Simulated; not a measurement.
# K3CrO8: one candidate structure

Where does K3CrO8 go from the start given, structure reported for this formula (I-42m, No. 121)?

Method: DFT PBE, scalar-relativistic, plane waves, PAW.

### Step 1. The starting structure

It takes space group I-42m (No. 121, tetragonal). Conventional cell: a = 6.694 Å, b = 6.694 Å, c = 7.574 Å, α = 90.00°, β = 90.00°, γ = 90.00°. K (site symmetry -42m) has 8 O at 2.72 to 2.78 Å in its first shell of neighbours. K (site symmetry -4) is surrounded by 12 O at 2.66 to 3.12 Å. Cr (site symmetry -42m) has 8 O at 1.88 to 1.96 Å in its first shell of neighbours. O (site symmetry m) is surrounded by 1 O at 1.45 Å and 1 Cr at 1.88 Å. O (site symmetry m) is surrounded by 1 O at 1.45 Å and 1 Cr at 1.96 Å.

As a file:

```cif
data_structure
_symmetry_space_group_name_H-M 'P 1'
_symmetry_Int_Tables_number 1
_cell_length_a 6.0617
_cell_length_b 6.0617
_cell_length_c 6.0617
_cell_angle_alpha 112.970
_cell_angle_beta 112.970
_cell_angle_gamma 102.679
_cell_volume 169.69
loop_
_atom_site_label
_atom_site_type_symbol
_atom_site_fract_x
_atom_site_fract_y
_atom_site_fract_z
_atom_site_occupancy
K1 K 0.50000 0.50000 0.00000 1
K2 K 0.75000 0.25000 0.50000 1
K3 K 0.25000 0.75000 0.50000 1
Cr1 Cr 0.00000 0.00000 0.00000 1
O1 O 0.31733 0.31733 0.26966 1
O2 O 0.68267 0.95233 0.00000 1
O3 O 0.04767 0.04767 0.73034 1
O4 O 0.95233 0.68267 0.00000 1
O5 O 0.21971 0.21971 0.41322 1
O6 O 0.78029 0.19351 0.00000 1
O7 O 0.80649 0.80649 0.58678 1
O8 O 0.19351 0.78029 0.00000 1
```

### Step 2. Probe: one point at the start

Contents of input.yaml:

```yaml
crystal:
  lattice:
    - [-3.347, 3.347, 3.7868]
    - [3.347, -3.347, 3.7868]
    - [3.347, 3.347, -3.7868]
  atoms:
    - { symbol: K, position: [0.5, 0.5, 0.0] }
    - { symbol: K, position: [0.75, 0.25, 0.5] }
    - { symbol: K, position: [0.25, 0.75, 0.5] }
    - { symbol: Cr, position: [0.0, 0.0, 0.0], spin: 3.0 }
    - { symbol: O, position: [0.31733, 0.31733, 0.26966] }
    - { symbol: O, position: [0.68267, 0.95233, 0.0] }
    - { symbol: O, position: [0.04767, 0.04767, 0.73034] }
    - { symbol: O, position: [0.95233, 0.68267, 0.0] }
    - { symbol: O, position: [0.21971, 0.21971, 0.41322] }
    - { symbol: O, position: [0.78029, 0.19351, 0.0] }
    - { symbol: O, position: [0.80649, 0.80649, 0.58678] }
    - { symbol: O, position: [0.19351, 0.78029, 0.0] }
basis:
  ecutwfc: 420
kpoints:
  mp_grid: { grid: [4, 4, 4] }
hamiltonian:
  xc: pbe
scf:
  occupations: { method: gaussian, width: 0.1 }
  lower_state_search: "off"
output:
  forces: true
  stress: true
  eigenvalues: true
  populations: true
magnetization:
  spin_polarized: true
```

Started as:

```console
> dft run input.yaml --threads 1 --pin off --max-ram 2560MiB --backend cpu --events-out ev --progress --plain --runs-dir out
```

Log, cut to the lines that bear on the results:

```text
[...]
SCF converged after 15 iterations
an eigenvalue changed by more than its tolerance at an iteration that met the thresholds in force, so the SCF went on 2 times, its first undamped step at iteration 14: the last check found none over its tolerance
Magnetization: 1.0000 μB (45.0000 up, 44.0000 down)
Absolute magnetization: 1.4403 μB (∫|ρ↑−ρ↓|, with the PAW one-centre terms)
Spin contamination: 0.0226 ħ² per cell (⟨S²⟩ above its minimum at these occupations)
[...]
Free energy (F): -12524.673117 eV
[...]
E sigma→0 (E₀):  -12524.673117 eV
Fermi energy:    6.369454 eV
[...]
--- Forces (eV/Å), atoms counted from 1 ---
  atom   1  K     -0.00000000    -0.00000000     0.00000000
[...]
--- Stress (GPa, compression-positive) ---
        2.158101       0.000000       0.000000
        0.000000       2.158101      -0.000000
        0.000000      -0.000000       1.031268
  P = ⅓ Tr σ = 1.7825 GPa (17.825 kbar)
--- Band table (eV; the first three rows and the last of 26) ---
[...]
--- Löwdin populations: 12 sites ---
  site symbol       q [e]    m [muB]
     0      K      8.1675     0.0002
     1      K      8.1761     0.0064
     2      K      8.1761     0.0064
     3     Cr     12.7255     1.0687
     4      O      6.4026    -0.0258
     5      O      6.4026    -0.0258
     6      O      6.4026    -0.0258
     7      O      6.4026    -0.0258
     8      O      6.4287    -0.0024
     9      O      6.4287    -0.0024
    10      O      6.4287    -0.0024
    11      O      6.4287    -0.0024
  spilling = 0.004829 (of n_electrons = 89.000000)
```

Wall time 45 s (1 thread of Arm Neoverse V1, shared host); peak memory 0.5 GiB.

Site by site:

| atom | moment in the atom's sphere (μB) | Löwdin electrons |
| --- | --- | --- |
| K1 | 0.00 | 8.17 |
| K2 | 0.00 | 8.18 |
| K3 | 0.00 | 8.18 |
| Cr4 | 0.94 | 12.73 |
| O5 | -0.02 | 6.40 |
| O6 | -0.02 | 6.40 |
| O7 | -0.02 | 6.40 |
| O8 | -0.02 | 6.40 |
| O9 | -0.01 | 6.43 |
| O10 | -0.01 | 6.43 |
| O11 | -0.01 | 6.43 |
| O12 | -0.01 | 6.43 |

The Löwdin counts miss 0.43 of the 89 electrons, which the atomic orbitals do not span, so they are no charges.

The probe gives pressure 1.8 GPa, largest force 0.28 eV/Å, gap on this mesh 1.76 eV. By this gap the next run takes a mesh of 6×6×6 and a smearing of 0.02 eV.

(Continued in part 2 of 3.)
